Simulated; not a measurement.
# InAs: O on a As site

What does O on a As site do to the electrons of InAs (P6_3mc host)? The defect is relaxed in a supercell and its densities are compared with the perfect crystal's.

Program: an electronic-structure code. Level of theory: DFT PBE, scalar-relativistic, plane waves, PAW. These are calculated values, not measurements.

**1. Starting point**

The structure is hexagonal, space group P6_3mc (No. 186). Conventional cell: a = 4.311 Å, b = 4.311 Å, c = 7.089 Å, α = 90.00°, β = 90.00°, γ = 120.00°. In (site symmetry 3m) is surrounded by 4 As at 2.64 to 2.65 Å. As (site symmetry 3m) is surrounded by 4 In at 2.64 to 2.65 Å.

Structure file:

```
In As
1.0
    -6.46710    3.73378    7.08879
     6.46710   -3.73378    7.08879
     6.46710   11.20134   -7.08878
In As
24 24
Cartesian
  -2.1557 1.2446 3.5486
  -2.1557 1.2446 10.6373
  2.1557 1.2446 10.6373
  2.1557 1.2446 3.5486
  6.4671 1.2446 3.5486
  0.0000 4.9784 3.5486
  4.3114 4.9784 3.5486
  -2.1557 8.7122 3.5486
  2.1557 8.7122 3.5486
  8.6228 4.9784 3.5486
  6.4671 8.7122 -3.5402
  6.4671 8.7122 3.5486
  -4.3114 2.4892 7.0930
  2.1557 -1.2446 7.0930
  0.0000 2.4892 0.0042
  0.0000 2.4892 7.0929
  4.3114 2.4892 7.0930
  4.3114 2.4892 0.0042
  2.1557 6.2230 7.0930
  2.1557 6.2230 0.0042
  6.4671 6.2230 0.0042
  0.0000 9.9568 0.0042
  4.3114 9.9567 0.0042
  10.7785 6.2230 0.0042
  -2.1557 1.2446 6.2021
  4.3114 -2.4892 6.2021
  -4.3114 4.9784 6.2021
  2.1557 1.2446 6.2021
  6.4671 1.2446 6.2021
  0.0000 4.9784 6.2021
  4.3114 4.9784 6.2021
  4.3114 4.9784 -0.8867
  2.1557 8.7122 6.2021
  2.1557 8.7122 -0.8867
  6.4671 8.7122 -0.8867
  6.4671 8.7122 6.2021
  2.1557 -1.2446 2.6577
  2.1557 -1.2446 9.7465
  0.0000 2.4892 2.6577
  0.0000 2.4892 9.7465
  -2.1557 6.2230 2.6577
  4.3114 2.4892 2.6577
  8.6228 2.4892 2.6577
  2.1557 6.2230 2.6577
  6.4671 6.2230 2.6577
  0.0000 9.9568 2.6577
  4.3114 9.9567 2.6577
  4.3114 9.9567 -4.4311
```

The runs take a perfect supercell of 48 atoms; the defect goes to fractional position (0.604, 0.271, 0.000).

**2. The perfect supercell**

The input, input.yaml:

```yaml
crystal:
  lattice:
    - [-6.4671, 3.733782, 7.088786]
    - [6.4671, -3.733782, 7.088786]
    - [6.4671, 11.201345, -7.088785]
  atoms:
    - { symbol: In, position: [0.416961, 0.083627, 0.0] }
    - { symbol: In, position: [0.916961, 0.583627, 0.0] }
    - { symbol: In, position: [0.750294, 0.91696, 0.166667] }
    - { symbol: In, position: [0.250294, 0.41696, 0.166667] }
    - { symbol: In, position: [0.083628, 0.750294, 0.333333] }
    - { symbol: In, position: [0.583628, 0.250294, 0.333333] }
    - { symbol: In, position: [0.416961, 0.583627, 0.5] }
    - { symbol: In, position: [0.916961, 0.083627, 0.5] }
    - { symbol: In, position: [0.750294, 0.41696, 0.666667] }
    - { symbol: In, position: [0.250294, 0.91696, 0.666667] }
    - { symbol: In, position: [0.083628, 0.250294, 0.833333] }
    - { symbol: In, position: [0.583628, 0.750294, 0.833333] }
    - { symbol: In, position: [0.833627, 0.166961, 0.0] }
    - { symbol: In, position: [0.333627, 0.666961, 0.0] }
    - { symbol: In, position: [0.16696, 0.000294, 0.166667] }
    - { symbol: In, position: [0.66696, 0.500294, 0.166667] }
    - { symbol: In, position: [0.500294, 0.833628, 0.333333] }
    - { symbol: In, position: [0.000294, 0.333628, 0.333333] }
    - { symbol: In, position: [0.833627, 0.666961, 0.5] }
    - { symbol: In, position: [0.333627, 0.166961, 0.5] }
    - { symbol: In, position: [0.16696, 0.500294, 0.666667] }
    - { symbol: In, position: [0.66696, 0.000294, 0.666667] }
    - { symbol: In, position: [0.500294, 0.333628, 0.833333] }
    - { symbol: In, position: [0.000294, 0.833628, 0.833333] }
    - { symbol: As, position: [0.604123, 0.270789, 0.0] }
    - { symbol: As, position: [0.104123, 0.770789, 0.0] }
    - { symbol: As, position: [0.937456, 0.104122, 0.166667] }
    - { symbol: As, position: [0.437456, 0.604122, 0.166667] }
    - { symbol: As, position: [0.27079, 0.937456, 0.333333] }
    - { symbol: As, position: [0.77079, 0.437456, 0.333333] }
    - { symbol: As, position: [0.604123, 0.770789, 0.5] }
    - { symbol: As, position: [0.104123, 0.270789, 0.5] }
    - { symbol: As, position: [0.937456, 0.604122, 0.666667] }
    - { symbol: As, position: [0.437456, 0.104122, 0.666667] }
    - { symbol: As, position: [0.27079, 0.437456, 0.833333] }
    - { symbol: As, position: [0.77079, 0.937456, 0.833333] }
    - { symbol: As, position: [0.020789, 0.354123, 0.0] }
    - { symbol: As, position: [0.520789, 0.854123, 0.0] }
    - { symbol: As, position: [0.354122, 0.187456, 0.166667] }
    - { symbol: As, position: [0.854122, 0.687456, 0.166667] }
    - { symbol: As, position: [0.687456, 0.02079, 0.333333] }
    - { symbol: As, position: [0.187456, 0.52079, 0.333333] }
    - { symbol: As, position: [0.020789, 0.854123, 0.5] }
    - { symbol: As, position: [0.520789, 0.354123, 0.5] }
    - { symbol: As, position: [0.354122, 0.687456, 0.666667] }
    - { symbol: As, position: [0.854122, 0.187456, 0.666667] }
    - { symbol: As, position: [0.687456, 0.52079, 0.833333] }
    - { symbol: As, position: [0.187456, 0.02079, 0.833333] }
basis:
  ecutwfc: 420
  fft_grid_basis: typed
kpoints:
  mp_grid: { grid: [1, 1, 1] }
hamiltonian:
  xc: pbe
  pseudopotentials: { kind: paw }
scf:
  occupations: { method: gaussian, width: 0.05 }
output:
  forces: true
  stress: false
  eigenvalues: true
  bader: false
  write_density: true
  volumetric_format: npy
```

On the command line:

```bash
$ dft run input.yaml --threads 8 --pin off --max-ram 16384MiB --backend cpu --events-out ev --progress --plain --runs-dir out
```

Log, shortened:

```text
Warning: the atoms were moved onto the symmetric positions of the space group found under crystal.symmetry.tolerance 1.0e-5 (fractional; no operation is sought that the atoms, as they stand in a round, miss by more than twice it, and no atom is moved by as much as it), and the run uses [...]
Warning: RAYON_NUM_THREADS=8 ignored (pool sized by the plan → 8); use --threads N
[...]
Pseudopotentials: kind: paw
Pseudopotential: In, paw, valence charge 13, recommended cutoff 420 eV (normal), In.paw
Pseudopotential: As, paw, valence charge 15, recommended cutoff 420 eV (normal), As.paw
Functional definition: PBE
[...]
Crystal: 48 atoms, lattice volume = 1369.369 Å³
Basis set: ecut = 420 eV, 26801 PW (Γ), exchange–correlation on 144×144×200 points (8 copies of the dense FFT grid, shifted against one another)
[...]
SCF iter   8: F=-250905.780489 eV  HF=-250905.780489 eV  |F-HF|=3.43e-8  |Δ(HF+E_count)|=   1.32e-7  Δρ=1.47e-6  dr2=2.29e-8  ethr=1.49e-11  ⟨swp⟩=10.0  Hψ=1980  notcnv=0
[...]
SCF converged after 8 iterations
Free energy (F): -250905.780489 eV
[...]
E sigma→0 (E₀):  -250905.751317 eV
Entropy (-TS):   -0.058342 eV (-1.215 meV/atom)
Fermi energy:    7.453406 eV
[...]
--- Forces (eV/Å), atoms counted from 1 ---
  atom   1  In    -0.07460754     0.04307468     0.08275524
  atom   2  In    -0.07460754     0.04307468     0.08275524
  atom   3  In    -0.07460754     0.04307468     0.08275524
  atom   4  In    -0.07460754     0.04307468     0.08275524
  atom   5  In    -0.07460754     0.04307468     0.08275524
  atom   6  In    -0.07460754     0.04307468     0.08275524
  atom   7  In    -0.07460754     0.04307468     0.08275524
  atom   8  In    -0.07460754     0.04307468     0.08275524
[...]
--- Band table (eV) ---
[...]
```

Wall time 3.6 s (8 threads of Intel Xeon 6975P-C (Granite Rapids), shared host); peak memory 1.9 GiB.

**3. Relaxing the defect cell**

Atoms within 3.2 Å of the site are nudged at random by about 0.03 Å, and the nearest get small starting moments, so that symmetry and spin can break.

input.yaml: that of step 2 with these lines changed.

```diff
@@ -6,3 +6,3 @@
   atoms:
-    - { symbol: In, position: [0.416961, 0.083627, 0.0] }
+    - { symbol: In, position: [0.4168164168, 0.0888654907, 0.0042274277], spin: 0.5 }
     - { symbol: In, position: [0.916961, 0.583627, 0.0] }
@@ -18,6 +18,6 @@
     - { symbol: In, position: [0.583628, 0.750294, 0.833333] }
-    - { symbol: In, position: [0.833627, 0.166961, 0.0] }
+    - { symbol: In, position: [0.8321093438, 0.1632135263, -0.000454854], spin: 0.5 }
     - { symbol: In, position: [0.333627, 0.666961, 0.0] }
     - { symbol: In, position: [0.16696, 0.000294, 0.166667] }
-    - { symbol: In, position: [0.66696, 0.500294, 0.166667] }
+    - { symbol: In, position: [0.6689528617, 0.4992539819, 0.1687465858], spin: 0.5 }
     - { symbol: In, position: [0.500294, 0.833628, 0.333333] }
@@ -28,5 +28,5 @@
     - { symbol: In, position: [0.66696, 0.000294, 0.666667] }
-    - { symbol: In, position: [0.500294, 0.333628, 0.833333] }
+    - { symbol: In, position: [0.5023417322, 0.3338673707, 0.8343063783], spin: 0.5 }
     - { symbol: In, position: [0.000294, 0.833628, 0.833333] }
-    - { symbol: As, position: [0.604123, 0.270789, 0.0] }
+    - { symbol: O, position: [0.6009152856, 0.2705275606, 0.0011910509], spin: 0.5 }
     - { symbol: As, position: [0.104123, 0.770789, 0.0] }
@@ -54,2 +54,4 @@
     - { symbol: As, position: [0.187456, 0.02079, 0.833333] }
+magnetization:
+  spin_polarized: true
 basis:
@@ -67,5 +69,10 @@
   stress: false
-  eigenvalues: true
+  eigenvalues: false
   bader: false
-  write_density: true
+  write_density: false
   volumetric_format: npy
+  populations: true
+relax:
+  adjacent_minimum: "off"
+  max_steps: 30
+  f_tol: 0.05
```

On the command line:

```bash
$ dft run input.yaml --threads 8 --pin off --max-ram 16384MiB --backend cpu --events-out ev --progress --plain --runs-dir out
```

Log:

```text
settings of this run that can trade accuracy for cost: output.eigenvalues: false. Do not mix this run's numbers with those of runs without the same settings; the input reference describes each key
Warning: RAYON_NUM_THREADS=8 ignored (pool sized by the plan → 8); use --threads N
Engine: dft, x86_64-unknown-linux-gnu
[... 2 set-up lines as earlier in the session ...]
Pseudopotential: O, paw, valence charge 6, recommended cutoff 420 eV (normal), O.paw
[... 2 set-up lines as earlier in the session ...]
  parameter kappa = 0.804
  parameter beta = 0.06672455060314922
  exchange = pbe_x(kappa = kappa, mu = beta*pi^2/3)
  correlation = pbe_c(beta = beta)
Crystal: 48 atoms, lattice volume = 1369.369 Å³
Basis set: ecut = 420 eV, 26801 PW (Γ), exchange–correlation on 144×144×200 points (8 copies of the dense FFT grid, shifted against one another)
Bands: 400, of which v1, the nominal top of the filled ones, is band 332 counted from 1 (331 counted from 0)
Symmetry: 1 space group operations
Space group: P1 (ITA 1), of the structure as read, at distance tolerance 1.1e-4 Å
Magnetic group: BNS 1.1 (UNI 1), of the structure as read, at distance tolerance 1.1e-4 Å
k-points: 1
Non-local potential: In, projectors of the file, l = 0: 2, l = 1: 2, l = 2: 2, l = 3: 2
Non-local potential: O, projectors of the file, l = 0: 2, l = 1: 2, l = 2: 1
Non-local potential: As, projectors of the file, l = 0: 2, l = 1: 2, l = 2: 3, l = 3: 1
PAW form: soft (Blöchl's): semilocal exchange-correlation on the pseudo side does not see the compensation charge
PAW one-centre angular grid: In, 590 points (default); XC on 64 Gauss nodes
PAW one-centre angular grid: O, 110 points (default); XC on 64 Gauss nodes
PAW one-centre angular grid: As, 590 points (default); XC on 64 Gauss nodes
Initial density: superposition of atomic densities (chi_scale 0.1, normalization cell, long waves kept (reshape's long-wave potential 0.58 eV rms))
Starting moments: Σ|m| = 2.5 μB on 5 of 48 sites
Initial wavefunctions: pseudopotential atomic-orbital guess
Functional: x = pbe(κ = 0.804, μ = 0.2195149727645171), c = pbe(β = 0.06672455060314922)
SCF iter   1: F=—  HF=-246636.241195 eV  |F-HF|=—  |Δ(HF+E_count)|=         —  Δρ=4.41e-2 (↑4.41e-2 ↓3.87e-2)  dr2=2.65e2  dr2_m=6.68e-1  M=0.828 μB ∫|m|=1.028 μB  β_m=0.30  ethr=3.10e-3  ⟨swp⟩=6.0  Hψ=3136  notcnv=0  defer=11
preconditioner: auto → Resta (q_TF=auto, 2.418 Å⁻¹)  ε∞=3.4  [insulator: Δε(μ)=0.058 eV  Ē_g=13.445 eV  σ=0.050 eV  W_gap=0.58  n_scr=316 (ndim 8)  ℏωp=20.9 eV  f_vac=0.031  D(μ)=22.97/eV (n_scr^D=112)  ε∞_Penn≈3.4]
spin=Collinear: Resta preconditioning applied to the charge; magnetization (m = ρ↑ − ρ↓) channel mixes plain (no charge-response kernel on spin).
SCF iter   2: F=—  HF=-246625.956824 eV  |F-HF|=—  |Δ(HF+E_count)|=    1.03e1  Δρ=2.99e-2 (↑2.48e-2 ↓2.99e-2)  dr2=4.58e1  dr2_m=4.04e-1  M=0.110 μB ∫|m|=0.248 μB  β_m=0.30  ethr=3.10e-3  ⟨swp⟩=4.0  Hψ=1994  notcnv=0  defer=116
preconditioner: auto → Kerker (q_TF=auto, 2.418 Å⁻¹)  [metal: Δε(μ)=0.008 eV  Ē_g=13.596 eV  σ=0.050 eV  W_gap=0.09  n_scr=316 (ndim 8)  ℏωp=20.8 eV  f_vac=0.036  D(μ)=26.29/eV (n_scr^D=154)]
spin=Collinear: Kerker preconditioning applied to the charge; magnetization (m = ρ↑ − ρ↓) channel mixes plain (no charge-response kernel on spin).
SCF iter   3: F=—  HF=-246618.454049 eV  |F-HF|=—  |Δ(HF+E_count)|=    7.50e0  Δρ=1.62e-2 (↑1.36e-2 ↓1.62e-2)  dr2=1.58e1  dr2_m=1.90e-1  M=0.147 μB ∫|m|=0.231 μB  β_m=0.30  ethr=3.10e-3  ⟨swp⟩=3.0  Hψ=1387  notcnv=0  defer=118
SCF iter   4: F=—  HF=-246621.396538 eV  |F-HF|=—  |Δ(HF+E_count)|=    2.94e0  Δρ=3.03e-2 (↑2.88e-2 ↓3.03e-2)  dr2=8.07e1  dr2_m=1.08e-1  M=0.863 μB ∫|m|=0.943 μB  β_m=0.30  ethr=2.39e-3  ⟨swp⟩=3.0  Hψ=1346  notcnv=0  defer=124
[... 124 lines left out ...]
    - { symbol: In, position: [0.8301767519517482, 0.6620209956024148, 0.49606819291529136] }
    - { symbol: In, position: [0.33444142683960637, 0.1662304285894918, 0.5043013894537787] }
    - { symbol: In, position: [0.16491522862420294, 0.4973121998064654, 0.6723818355529112] }
    - { symbol: In, position: [0.6653453245629121, -0.00011266723570025972, 0.6652762730049734] }
    - { symbol: In, position: [0.5079206286578536, 0.32712390390980894, 0.8540146877532392] }
    - { symbol: In, position: [0.003797709029337872, 0.8479414618435577, 0.8358672025372376] }
    - { symbol: O, position: [0.6008402471080677, 0.2714521954584199, 0.0002634759096087902] }
    - { symbol: As, position: [0.10754393171183246, 0.7787197679454659, 8.895911440093274e-5] }
    - { symbol: As, position: [0.9328808791046249, 0.10678845193863479, 0.16468170427196216] }
    - { symbol: As, position: [0.43430040045566937, 0.595965107448416, 0.1560516747618961] }
    - { symbol: As, position: [0.2678029818623928, 0.9392614380361723, 0.33030365943885037] }
    - { symbol: As, position: [0.7668441309362148, 0.4316336414542601, 0.3252346208885881] }
    - { symbol: As, position: [0.6029281136832951, 0.7679765800133387, 0.49861086614069894] }
    - { symbol: As, position: [0.10458140676189911, 0.26957572539282004, 0.5017183376069007] }
    - { symbol: As, position: [0.937807167232716, 0.6093024230582761, 0.6701414290329225] }
    - { symbol: As, position: [0.44175882734915517, 0.10650152578304292, 0.6751171021012984] }
    - { symbol: As, position: [0.2782989086788043, 0.4398864848978414, 0.8442611219237088] }
    - { symbol: As, position: [0.7684840086530378, 0.9423502072280583, 0.8355856149015499] }
    - { symbol: As, position: [0.003924735224712594, 0.35004083600474967, 0.0001706386809299243] }
    - { symbol: As, position: [0.531279417763999, 0.8710751608967284, 0.00011518412043982906] }
    - { symbol: As, position: [0.3617947825166187, 0.19394358775971954, 0.16353766481809803] }
    - { symbol: As, position: [0.8470697643710866, 0.6747648920275411, 0.16116709166361154] }
    - { symbol: As, position: [0.6839944117984096, 0.013929858829903274, 0.33246460518864596] }
    - { symbol: As, position: [0.1881281715295977, 0.5208093510794893, 0.33375429235880405] }
    - { symbol: As, position: [0.020823790431284267, 0.8492172765031737, 0.4987019737589159] }
    - { symbol: As, position: [0.5224432076026989, 0.3507661515836431, 0.5017121394562974] }
    - { symbol: As, position: [0.35168972674958837, 0.6816484347679345, 0.6678384558030589] }
    - { symbol: As, position: [0.8545853555819063, 0.18714793027087587, 0.6665639281068352] }
    - { symbol: As, position: [0.6861904729123732, 0.5138829793043783, 0.839202749749572] }
    - { symbol: As, position: [0.19875497928890584, 0.03073700645910371, 0.8368232947286982] }
--- Löwdin populations: 48 sites ---
  site symbol       q [e]    m [muB]
     0     In     12.5614    -0.0000
     1     In     12.7182    -0.0000
     2     In     12.7184    -0.0000
     3     In     12.7196    -0.0000
     4     In     12.7192    -0.0000
     5     In     12.7137    -0.0000
     6     In     12.7140    -0.0000
     7     In     12.7141    -0.0000
     8     In     12.7192    -0.0000
     9     In     12.7136    -0.0000
    10     In     12.7193    -0.0000
    11     In     12.7185    -0.0000
    12     In     12.5809     0.0000
    13     In     12.7173    -0.0000
    14     In     12.7176    -0.0000
    15     In     12.5784     0.0000
    16     In     12.7264    -0.0000
    17     In     12.7178    -0.0000
    18     In     12.7163    -0.0000
    19     In     12.7162    -0.0000
    20     In     12.7265    -0.0000
    21     In     12.7178    -0.0000
    22     In     12.5793     0.0000
    23     In     12.7174    -0.0000
    24      O      6.6861     0.0000
    25     As     15.2459     0.0000
    26     As     15.2478     0.0000
    27     As     15.2468     0.0001
    28     As     15.2531     0.0000
    29     As     15.2576     0.0000
    30     As     15.2521     0.0000
    31     As     15.2521     0.0000
    32     As     15.2531     0.0000
    33     As     15.2575     0.0000
    34     As     15.2468     0.0001
    35     As     15.2477     0.0000
    36     As     15.2381     0.0001
    37     As     15.2473     0.0001
    38     As     15.2589     0.0000
    39     As     15.2482     0.0001
    40     As     15.2500     0.0001
    41     As     15.2518     0.0001
    42     As     15.2533     0.0000
    43     As     15.2532     0.0000
    44     As     15.2500     0.0001
    45     As     15.2518     0.0001
    46     As     15.2483     0.0001
    47     As     15.2588     0.0000
  spilling = 0.001331 (of n_electrons = 663.000000)
settings of this run that can trade accuracy for cost: output.eigenvalues: false. Do not mix this run's numbers with those of runs without the same settings; the input reference describes each key
```

Run time: 36 s. Hardware: 8 threads of Intel Xeon 6975P-C (Granite Rapids), shared host; peak memory 3.1 GiB.

| step | energy from step 1 (eV) | largest force component (eV/Å) |
| --- | --- | --- |
| 1 | 0.000 | 1.369 |
| 2 | -0.896 | 0.671 |
| 3 | -1.210 | 0.350 |
| 4 | -1.232 | 0.216 |
| 5 | -1.255 | 0.035 |
| 6 | -1.255 | 0.035 |

[end of part 1 of 4]
